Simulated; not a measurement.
# AsHF2 (triplet): PBE, r2SCAN, PBE0, B3LYP, wB97M-V over vertical spin and charge gaps, cc-pVDZ, part 2 of 3

Gaussian basis; cc-pVDZ, all electrons in the functionals. The steps go on from the part before.

## Step 13: PBE0, charge 0, singlet

The input, in.yaml:

```yaml
crystal:
  periodic: [false, false, false]
  atoms:
    - {symbol: As, position_ang: [0.000000, -0.081970, 0.000000]}
    - {symbol: F, position_ang: [0.000000, 0.203857, -1.769710]}
    - {symbol: F, position_ang: [0.000000, 0.203857, 1.769710]}
    - {symbol: H, position_ang: [0.000000, -1.591993, 0.000000]}
basis:
  gaussian: {orbitals: cc-pVDZ}
magnetization: {spin_polarized: true, initial_magnetization: 0}
hamiltonian: {xc: {name: PBE0}}
output: {forces: true, orbitals: {seedname: orbitals}}
```

Command:

```bash
$ dft run in.yaml --threads 1 --pin off --events-out ev --progress --plain --max-ram 4096MiB --backend cpu
```

The program printed:

```text
Functional definition: PBE0
  name "PBE0"
  cite "Adamo & Barone, J. Chem. Phys. 110, 6158 (1999) doi:10.1063/1.478522"
  cite "Perdew, Burke & Ernzerhof, Phys. Rev. Lett. 77, 3865 (1996) doi:10.1103/PhysRevLett.77.3865"
  parent pbe
  parameter a = 0.25
  parameter kappa = 0.804
  parameter beta = 0.06672455060314922
  exchange = (1 - a)*pbe_x(kappa = kappa, mu = beta*pi^2/3) + a*exact_x
  correlation = pbe_c(beta = beta)
630 factors; integrals over basis functions are off by at most 1.3e-3 eV
mean field evaluation 1: about -66272.2391 eV, gradient 3.3e1 eV
mean field evaluation 2: about -66256.1430 eV, gradient 7.6e1 eV
mean field evaluation 4: about -66276.0112 eV, gradient 6.7e-1 eV
mean field evaluation 8: about -66276.0451 eV, gradient 1.2e-2 eV
mean field evaluation 16: about -66276.0451 eV, gradient 8.5e-5 eV
mean field evaluation 32: about -66275.9808 eV, gradient 1.9e0 eV
mean field -66276.18574472 eV, -2435.6049025062 hartree, gradient 1.3e-5 eV, S^2 0.578086; 7 other end points of the search recorded, 0 dependent functions left out
the calculation of the forces begins
reference -66276.18576091 eV, -2435.6049031012 hartree; 26, 26 occupied and 34, 34 virtual orbitals, 630 factors
Total energy: -66276.18576091 eV, -2435.6049031012 hartree
Atom 0 at     0.000000    -0.081970     0.000000 Å, force    -0.000000     2.054632    -0.000000 eV/Å
Atom 1 at     0.000000     0.203857    -1.769710 Å, force     0.000000    -0.636492    -1.131421 eV/Å
Atom 2 at     0.000000     0.203857     1.769710 Å, force     0.000000    -0.636492     1.131421 eV/Å
Atom 3 at     0.000000    -1.591993     0.000000 Å, force    -0.000000    -0.781647    -0.000000 eV/Å
Dipole moment:    -0.000000    -0.283172    -0.000000 e Å
```

It took 5.5 s on 1 thread of AMD EPYC 7R13, shared host.

From the report: ⟨S²⟩ of the determinant 0.578 (pure singlet: 0.00). The determinant of PBE0 (⟨S²⟩ 0.58) is far from a pure spin state, so its energy mixes those of several spin states; that is harmless only where they are near-degenerate.

From charge 0, triplet: -0.148 eV.

The fields below are evaluated on a grid from the run's orbitals.

Frontier orbitals at PBE0/cc-pVDZ (alpha spin), with the share of their density that lies nearest to each atom:

```tsv
orbital	energy (eV)	lies on
HOMO	-7.29	As1 45 %; F2, F3 about 21 % each; H4 12 %
LUMO	-3.85	As1 61 %; F2, F3 about 14 % each; H4 11 %
```

ELF in a plane through or near 4 of the atoms.

Values, 10 rows by 14 columns:
```
0.00 0.00 0.00 0.00 0.00 0.00 0.00 0.00 0.00 0.00 0.00 0.00 0.00 0.00
0.00 0.00 0.00 0.00 0.00 0.00 0.01 0.01 0.00 0.00 0.00 0.00 0.00 0.00
0.00 0.00 0.00 0.00 0.01 0.01 0.38 0.59 0.03 0.01 0.01 0.00 0.00 0.00
0.00 0.00 0.06 0.43 0.72 0.28 0.58 0.78 0.14 0.59 0.68 0.21 0.01 0.00
0.00 0.00 0.21 0.76 0.26 0.70 0.26 0.55 0.27 0.65 0.60 0.50 0.05 0.00
0.00 0.00 0.12 0.57 0.75 0.37 0.26 0.47 0.22 0.64 0.76 0.34 0.02 0.00
0.00 0.00 0.00 0.05 0.05 0.08 0.95 0.98 0.51 0.03 0.08 0.01 0.00 0.00
0.00 0.00 0.00 0.00 0.02 0.70 1.00 1.00 0.96 0.20 0.00 0.00 0.00 0.00
0.00 0.00 0.00 0.00 0.00 0.06 0.53 0.63 0.23 0.01 0.00 0.00 0.00 0.00
0.00 0.00 0.00 0.00 0.00 0.00 0.00 0.00 0.00 0.00 0.00 0.00 0.00 0.00
```
The map spans 8.7 Å across and 7.8 Å up, centred on the molecule. Atoms in the plane (x, y in Å): As1 (0.0, 0.2), F2 (-1.8, 0.5), F3 (1.8, 0.5), H4 (0.0, -1.3).

log10 of the density (e/Å³) in the same plane.

Ten even steps from ' ' (-4.0) to '@' (2.0):
```
                                                        
                                                        
                      ............                      
                  ....::::::::::::....                  
          ....::::::::------------::::::::....          
        ..----============================----::        
      ..--==++++**++++++++++++++++++++**++++==--::      
      ::==++**######****************######**++==::      
      --==++**%%%%%%##**##%%%%##**##%%%%%%**++==--      
      --==++**##%%####**%%@@@@%%**####%%##**++==--      
      ::--==++**********##%%%%##**********++==--::      
      ..::--====++++++++********++++++++====--::..      
        ..::----======++********++======----::..        
            ..::::--==++********++==--::::..            
              ..::::--==++++++++==--::::..              
                ..::::--========--::::..                
                  ..::::::----::::::..                  
                    ....::::::::....                    
                          ....                          
                                                        
```
The map spans 8.7 Å across and 7.8 Å up, centred on the molecule. Atoms in the plane (x, y in Å): As1 (0.0, 0.2), F2 (-1.8, 0.5), F3 (1.8, 0.5), H4 (0.0, -1.3).

On the surface of density 0.002 e/bohr³ the electrostatic potential runs from -1.12 V near F2 to 2.15 V near H4.

The spin density lies nearest to As1 62 % (both signs); F2, F3 about 16 % each (both signs); H4 6 % (both signs).

## Step 14: PBE0, charge 0, quintet

Edit in.yaml of step 13 so:

```diff
@@ -9,4 +9,4 @@
   gaussian: {orbitals: cc-pVDZ}
-magnetization: {spin_polarized: true, initial_magnetization: 0}
+magnetization: {spin_polarized: true, initial_magnetization: 4}
 hamiltonian: {xc: {name: PBE0}}
-output: {forces: true, orbitals: {seedname: orbitals}}
+output: {orbitals: {seedname: orbitals}}
```

Launched as before.

The program printed (excerpt; [...] marks lines left out):

```text
Functional definition: PBE0
  name "PBE0"
  cite "Adamo & Barone, J. Chem. Phys. 110, 6158 (1999) doi:10.1063/1.478522"
  cite "Perdew, Burke & Ernzerhof, Phys. Rev. Lett. 77, 3865 (1996) doi:10.1103/PhysRevLett.77.3865"
  parent pbe
[...]
630 factors; integrals over basis functions are off by at most 1.3e-3 eV
[...]
mean field -66267.35378267 eV, -2435.2803338876 hartree, gradient 1.3e-5 eV, S^2 6.010734; 5 other end points of the search recorded, 0 dependent functions left out
reference -66267.35380083 eV, -2435.2803345548 hartree; 28, 24 occupied and 32, 36 virtual orbitals, 630 factors
Total energy: -66267.35380083 eV, -2435.2803345548 hartree
```

Wall time 5.5 s (1 thread of AMD EPYC 7R13, shared host).

From the report: ⟨S²⟩ of the determinant 6.011 (pure quintet: 6.00).

From charge 0, triplet: +8.684 eV.

## Step 15: PBE0, charge 1, doublet

Edit in.yaml of step 14 so:

```diff
@@ -9,4 +9,5 @@
   gaussian: {orbitals: cc-pVDZ}
-magnetization: {spin_polarized: true, initial_magnetization: 4}
+total_charge: 1
+magnetization: {spin_polarized: true, initial_magnetization: 1}
 hamiltonian: {xc: {name: PBE0}}
-output: {orbitals: {seedname: orbitals}}
+output: {forces: true, orbitals: {seedname: orbitals}}
```

Same command.

The program printed:

```text
Functional definition: PBE0
  name "PBE0"
  cite "Adamo & Barone, J. Chem. Phys. 110, 6158 (1999) doi:10.1063/1.478522"
  cite "Perdew, Burke & Ernzerhof, Phys. Rev. Lett. 77, 3865 (1996) doi:10.1103/PhysRevLett.77.3865"
  parent pbe
  parameter a = 0.25
  parameter kappa = 0.804
  parameter beta = 0.06672455060314922
  exchange = (1 - a)*pbe_x(kappa = kappa, mu = beta*pi^2/3) + a*exact_x
  correlation = pbe_c(beta = beta)
630 factors; integrals over basis functions are off by at most 1.3e-3 eV
mean field evaluation 1: about -66252.1458 eV, gradient 6.4e1 eV
mean field evaluation 2: about -66158.4222 eV, gradient 1.6e2 eV
mean field evaluation 4: about -66266.3239 eV, gradient 4.5e0 eV
mean field evaluation 8: about -66266.4382 eV, gradient 3.9e-1 eV
mean field evaluation 16: about -66266.4395 eV, gradient 5.7e-4 eV
mean field -66266.43951634 eV, -2435.2467352195 hartree, gradient 5.1e-5 eV, S^2 0.756925; 0 other end points of the search recorded, 0 dependent functions left out
the calculation of the forces begins
reference -66266.43953142 eV, -2435.2467357738 hartree; 26, 25 occupied and 34, 35 virtual orbitals, 630 factors
Total energy: -66266.43953142 eV, -2435.2467357738 hartree
Atom 0 at     0.000000    -0.081970     0.000000 Å, force    -0.000000     1.025814    -0.000000 eV/Å
Atom 1 at     0.000000     0.203857    -1.769710 Å, force     0.000000    -0.242992     1.257432 eV/Å
Atom 2 at     0.000000     0.203857     1.769710 Å, force     0.000000    -0.242992    -1.257432 eV/Å
Atom 3 at     0.000000    -1.591993     0.000000 Å, force     0.000000    -0.539831    -0.000000 eV/Å
Dipole moment:    -0.000000    -0.379239     0.000000 e Å
```

Wall time 2.2 s (1 thread of AMD EPYC 7R13, shared host).

From the report: ⟨S²⟩ of the determinant 0.757 (pure doublet: 0.75).

From charge 0, triplet: +9.598 eV.

## Step 16: PBE0, charge 1, quartet

Edit in.yaml of step 15 so:

```diff
@@ -10,3 +10,3 @@
 total_charge: 1
-magnetization: {spin_polarized: true, initial_magnetization: 1}
+magnetization: {spin_polarized: true, initial_magnetization: 3}
 hamiltonian: {xc: {name: PBE0}}
```

The command is unchanged.

The program printed:

```text
Functional definition: PBE0
  name "PBE0"
  cite "Adamo & Barone, J. Chem. Phys. 110, 6158 (1999) doi:10.1063/1.478522"
  cite "Perdew, Burke & Ernzerhof, Phys. Rev. Lett. 77, 3865 (1996) doi:10.1103/PhysRevLett.77.3865"
  parent pbe
  parameter a = 0.25
  parameter kappa = 0.804
  parameter beta = 0.06672455060314922
  exchange = (1 - a)*pbe_x(kappa = kappa, mu = beta*pi^2/3) + a*exact_x
  correlation = pbe_c(beta = beta)
630 factors; integrals over basis functions are off by at most 1.3e-3 eV
mean field evaluation 1: about -66252.8841 eV, gradient 5.3e1 eV
mean field evaluation 2: about -66212.4153 eV, gradient 1.2e2 eV
mean field evaluation 4: about -66262.5980 eV, gradient 3.2e0 eV
mean field evaluation 8: about -66262.6918 eV, gradient 3.2e-1 eV
mean field evaluation 16: about -66262.6957 eV, gradient 6.5e-4 eV
mean field evaluation 32: about -66262.2832 eV, gradient 4.7e0 eV
mean field -66262.69568385 eV, -2435.1091519133 hartree, gradient 5.3e-6 eV, S^2 3.766455; 3 other end points of the search recorded, 0 dependent functions left out
the calculation of the forces begins
reference -66262.69570115 eV, -2435.1091525491 hartree; 27, 24 occupied and 33, 36 virtual orbitals, 630 factors
Total energy: -66262.69570115 eV, -2435.1091525491 hartree
Atom 0 at     0.000000    -0.081970     0.000000 Å, force    -0.000000     2.740852    -0.000000 eV/Å
Atom 1 at     0.000000     0.203857    -1.769710 Å, force     0.000000    -0.463444    -1.207188 eV/Å
Atom 2 at     0.000000     0.203857     1.769710 Å, force     0.000000    -0.463444     1.207188 eV/Å
Atom 3 at     0.000000    -1.591993     0.000000 Å, force     0.000000    -1.813965     0.000000 eV/Å
Dipole moment:    -0.000000    -0.382472     0.000000 e Å
```

Wall time 3.4 s (1 thread of AMD EPYC 7R13, shared host).

From the report: ⟨S²⟩ of the determinant 3.766 (pure quartet: 3.75).

From charge 0, triplet: +13.342 eV.

## Step 17: B3LYP, charge 0, triplet

Edit in.yaml of step 16 so:

```diff
@@ -9,5 +9,3 @@
   gaussian: {orbitals: cc-pVDZ}
-total_charge: 1
-magnetization: {spin_polarized: true, initial_magnetization: 3}
-hamiltonian: {xc: {name: PBE0}}
-output: {forces: true, orbitals: {seedname: orbitals}}
+magnetization: {spin_polarized: true, initial_magnetization: 2}
+hamiltonian: {xc: {name: B3LYP}}
```

Launched as before.

The program printed (excerpt; [...] marks lines left out):

```text
Functional definition: B3LYP
  name "B3LYP"
  cite "Stephens, Devlin, Chabalowski & Frisch, J. Phys. Chem. 98, 11623 (1994) doi:10.1021/j100096a001"
  cite "Becke, Phys. Rev. A 38, 3098 (1988) doi:10.1103/PhysRevA.38.3098"
  cite "Lee, Yang & Parr, Phys. Rev. B 37, 785 (1988) doi:10.1103/PhysRevB.37.785"
  cite "Vosko, Wilk & Nusair, Can. J. Phys. 58, 1200 (1980) doi:10.1139/p80-159"
[...]
630 factors; integrals over basis functions are off by at most 1.3e-3 eV
[...]
mean field -66289.61485772 eV, -2436.0984133065 hartree, gradient 3.0e-5 eV, S^2 2.004102; 0 other end points of the search recorded, 0 dependent functions left out
reference -66289.61501452 eV, -2436.0984190687 hartree; 27, 25 occupied and 33, 35 virtual orbitals, 630 factors
Total energy: -66289.61501452 eV, -2436.0984190687 hartree
```

Wall time 1.9 s (1 thread of AMD EPYC 7R13, shared host).

From the report: ⟨S²⟩ of the determinant 2.004 (pure triplet: 2.00).

## Step 18: B3LYP, charge 0, singlet

Edit in.yaml of step 17 so:

```diff
@@ -9,3 +9,3 @@
   gaussian: {orbitals: cc-pVDZ}
-magnetization: {spin_polarized: true, initial_magnetization: 2}
+magnetization: {spin_polarized: true, initial_magnetization: 0}
 hamiltonian: {xc: {name: B3LYP}}
```

The command is unchanged.

The program printed (excerpt; [...] marks lines left out):

```text
Functional definition: B3LYP
  name "B3LYP"
  cite "Stephens, Devlin, Chabalowski & Frisch, J. Phys. Chem. 98, 11623 (1994) doi:10.1021/j100096a001"
  cite "Becke, Phys. Rev. A 38, 3098 (1988) doi:10.1103/PhysRevA.38.3098"
  cite "Lee, Yang & Parr, Phys. Rev. B 37, 785 (1988) doi:10.1103/PhysRevB.37.785"
  cite "Vosko, Wilk & Nusair, Can. J. Phys. 58, 1200 (1980) doi:10.1139/p80-159"
[...]
630 factors; integrals over basis functions are off by at most 1.3e-3 eV
[...]
mean field -66289.89559290 eV, -2436.1087301341 hartree, gradient 1.8e-5 eV, S^2 0.440791; 4 other end points of the search recorded, 0 dependent functions left out
reference -66289.89575842 eV, -2436.1087362167 hartree; 26, 26 occupied and 34, 34 virtual orbitals, 630 factors
Total energy: -66289.89575842 eV, -2436.1087362167 hartree
```

Run time: 4.4 s. Hardware: 1 thread of AMD EPYC 7R13, shared host.

From the report: ⟨S²⟩ of the determinant 0.441 (pure singlet: 0.00).

From charge 0, triplet: -0.281 eV.

## Step 19: B3LYP, charge 0, quintet

Edit in.yaml of step 18 so:

```diff
@@ -9,3 +9,3 @@
   gaussian: {orbitals: cc-pVDZ}
-magnetization: {spin_polarized: true, initial_magnetization: 0}
+magnetization: {spin_polarized: true, initial_magnetization: 4}
 hamiltonian: {xc: {name: B3LYP}}
```

The command is unchanged.

The program printed (excerpt; [...] marks lines left out):

```text
Functional definition: B3LYP
  name "B3LYP"
  cite "Stephens, Devlin, Chabalowski & Frisch, J. Phys. Chem. 98, 11623 (1994) doi:10.1021/j100096a001"
  cite "Becke, Phys. Rev. A 38, 3098 (1988) doi:10.1103/PhysRevA.38.3098"
  cite "Lee, Yang & Parr, Phys. Rev. B 37, 785 (1988) doi:10.1103/PhysRevB.37.785"
  cite "Vosko, Wilk & Nusair, Can. J. Phys. 58, 1200 (1980) doi:10.1139/p80-159"
[...]
630 factors; integrals over basis functions are off by at most 1.3e-3 eV
[...]
mean field -66280.85823428 eV, -2435.7766133303 hartree, gradient 9.1e-6 eV, S^2 6.009398; 3 other end points of the search recorded, 0 dependent functions left out
reference -66280.85840001 eV, -2435.7766194209 hartree; 28, 24 occupied and 32, 36 virtual orbitals, 630 factors
Total energy: -66280.85840001 eV, -2435.7766194209 hartree
```

It took 2.6 s on 1 thread of AMD EPYC 7R13, shared host.

From the report: ⟨S²⟩ of the determinant 6.009 (pure quintet: 6.00).

From charge 0, triplet: +8.757 eV.

## Step 20: B3LYP, charge 1, doublet

Edit in.yaml of step 19 so:

```diff
@@ -9,3 +9,4 @@
   gaussian: {orbitals: cc-pVDZ}
-magnetization: {spin_polarized: true, initial_magnetization: 4}
+total_charge: 1
+magnetization: {spin_polarized: true, initial_magnetization: 1}
 hamiltonian: {xc: {name: B3LYP}}
```

The command is unchanged.

The program printed (excerpt; [...] marks lines left out):

```text
Functional definition: B3LYP
  name "B3LYP"
  cite "Stephens, Devlin, Chabalowski & Frisch, J. Phys. Chem. 98, 11623 (1994) doi:10.1021/j100096a001"
  cite "Becke, Phys. Rev. A 38, 3098 (1988) doi:10.1103/PhysRevA.38.3098"
  cite "Lee, Yang & Parr, Phys. Rev. B 37, 785 (1988) doi:10.1103/PhysRevB.37.785"
  cite "Vosko, Wilk & Nusair, Can. J. Phys. 58, 1200 (1980) doi:10.1139/p80-159"
[...]
630 factors; integrals over basis functions are off by at most 1.3e-3 eV
[...]
mean field -66280.16288955 eV, -2435.7510598831 hartree, gradient 5.9e-5 eV, S^2 0.755453; 0 other end points of the search recorded, 0 dependent functions left out
reference -66280.16303759 eV, -2435.7510653232 hartree; 26, 25 occupied and 34, 35 virtual orbitals, 630 factors
Total energy: -66280.16303759 eV, -2435.7510653232 hartree
```

It took 1.9 s on 1 thread of AMD EPYC 7R13, shared host.

From the report: ⟨S²⟩ of the determinant 0.755 (pure doublet: 0.75).

From charge 0, triplet: +9.452 eV.

## Step 21: B3LYP, charge 1, quartet

Edit in.yaml of step 20 so:

```diff
@@ -10,3 +10,3 @@
 total_charge: 1
-magnetization: {spin_polarized: true, initial_magnetization: 1}
+magnetization: {spin_polarized: true, initial_magnetization: 3}
 hamiltonian: {xc: {name: B3LYP}}
```

The command is unchanged.

The program printed (excerpt; [...] marks lines left out):

```text
Functional definition: B3LYP
  name "B3LYP"
  cite "Stephens, Devlin, Chabalowski & Frisch, J. Phys. Chem. 98, 11623 (1994) doi:10.1021/j100096a001"
  cite "Becke, Phys. Rev. A 38, 3098 (1988) doi:10.1103/PhysRevA.38.3098"
  cite "Lee, Yang & Parr, Phys. Rev. B 37, 785 (1988) doi:10.1103/PhysRevB.37.785"
  cite "Vosko, Wilk & Nusair, Can. J. Phys. 58, 1200 (1980) doi:10.1139/p80-159"
[...]
630 factors; integrals over basis functions are off by at most 1.3e-3 eV
[...]
mean field -66276.33617734 eV, -2435.6104308030 hartree, gradient 1.2e-6 eV, S^2 3.763806; 3 other end points of the search recorded, 0 dependent functions left out
reference -66276.33633306 eV, -2435.6104365257 hartree; 27, 24 occupied and 33, 36 virtual orbitals, 630 factors
Total energy: -66276.33633306 eV, -2435.6104365257 hartree
```

Wall time 3 s (1 thread of AMD EPYC 7R13, shared host).

From the report: ⟨S²⟩ of the determinant 3.764 (pure quartet: 3.75).

From charge 0, triplet: +13.279 eV.

## Step 22: wB97M-V, charge 0, triplet

Edit in.yaml of step 21 so:

```diff
@@ -9,4 +9,4 @@
   gaussian: {orbitals: cc-pVDZ}
-total_charge: 1
-magnetization: {spin_polarized: true, initial_magnetization: 3}
-hamiltonian: {xc: {name: B3LYP}}
+magnetization: {spin_polarized: true, initial_magnetization: 2}
+hamiltonian: {xc: {name: wB97M-V}}
+output: {forces: true, orbitals: {seedname: orbitals}}
```

Launched as before.

The program printed:

```text
Functional definition: wB97M-V
  name "wB97M-V"
  cite "Mardirossian & Head-Gordon, J. Chem. Phys. 144, 214110 (2016) doi:10.1063/1.4952647"
  cite "Becke, J. Chem. Phys. 107, 8554 (1997) doi:10.1063/1.475007"
  cite "Vydrov & Van Voorhis, J. Chem. Phys. 133, 244103 (2010) doi:10.1063/1.3521275"
  # Of w^i u^j: cxij and so on, Table III.
  parameter omega = 0.3/bohr
  parameter cx = 0.15
  parameter cx01 = 1.007
  parameter cx10 = 0.259
  parameter css00 = 0.443
  parameter css04 = -1.437
  parameter css10 = -4.535
  parameter css20 = -3.390
  parameter css43 = 4.278
  parameter cos00 = 1.000
  parameter cos10 = 1.358
  parameter cos20 = 2.924
  parameter cos21 = -8.812
  parameter cos60 = -1.390
  parameter cos61 = 9.142
  parameter b = 6.0
  parameter c = 0.01
  gx(w, u) = 1 - cx + cx01*u + cx10*w
  gss(w, u) = css00 + css04*u^4 + css10*w + css20*w^2 + css43*w^4*u^3
  gos(w, u) = cos00 + cos10*w + (cos20 + cos21*u)*w^2 + (cos60 + cos61*u)*w^6
  exchange = spin_sum(e_x_unif_sr(omega)*gx(b97_w, b97_u_x)) + cx*exact_x_sr(omega) + exact_x_lr(omega)
  correlation = spin_sum(e_c_pw_mod_same_spin*gss(b97_w, b97_u_same))
      + integral(e_c_pw_mod_opposite_spin*gos(b97_w_opposite, b97_u_opposite)) + vv10(b, c)
630 factors; integrals over basis functions are off by at most 1.3e-3 eV
142 factors; integrals over basis functions are off by at most 4.0e-6 eV
mean field evaluation 1: about -66281.0590 eV, gradient 2.7e1 eV
mean field evaluation 2: about -66280.0636 eV, gradient 3.5e1 eV
mean field evaluation 4: about -66283.6442 eV, gradient 4.1e-1 eV
mean field evaluation 8: about -66283.6686 eV, gradient 6.6e-2 eV
mean field evaluation 16: about -66283.6687 eV, gradient 8.9e-5 eV
mean field -66283.66873685 eV, -2435.8798973950 hartree, gradient 8.8e-5 eV, S^2 2.005156; 0 other end points of the search recorded, 0 dependent functions left out
the calculation of the forces begins
reference -66283.66876052 eV, -2435.8798982649 hartree; 27, 25 occupied and 33, 35 virtual orbitals, 630 factors
Total energy: -66283.66876052 eV, -2435.8798982649 hartree
Atom 0 at     0.000000    -0.081970     0.000000 Å, force     0.000000    -0.106690    -0.000000 eV/Å
Atom 1 at     0.000000     0.203857    -1.769710 Å, force     0.000000     0.070894    -0.463957 eV/Å
Atom 2 at     0.000000     0.203857     1.769710 Å, force    -0.000000     0.070894     0.463957 eV/Å
Atom 3 at     0.000000    -1.591993     0.000000 Å, force     0.000000    -0.035098    -0.000000 eV/Å
Dipole moment:    -0.000000    -0.220717    -0.000000 e Å
```

It took 8 s on 1 thread of AMD EPYC 7R13, shared host; peak memory 0.28 GiB.

From the report: ⟨S²⟩ of the determinant 2.005 (pure triplet: 2.00).

[end of part 2 of 3]
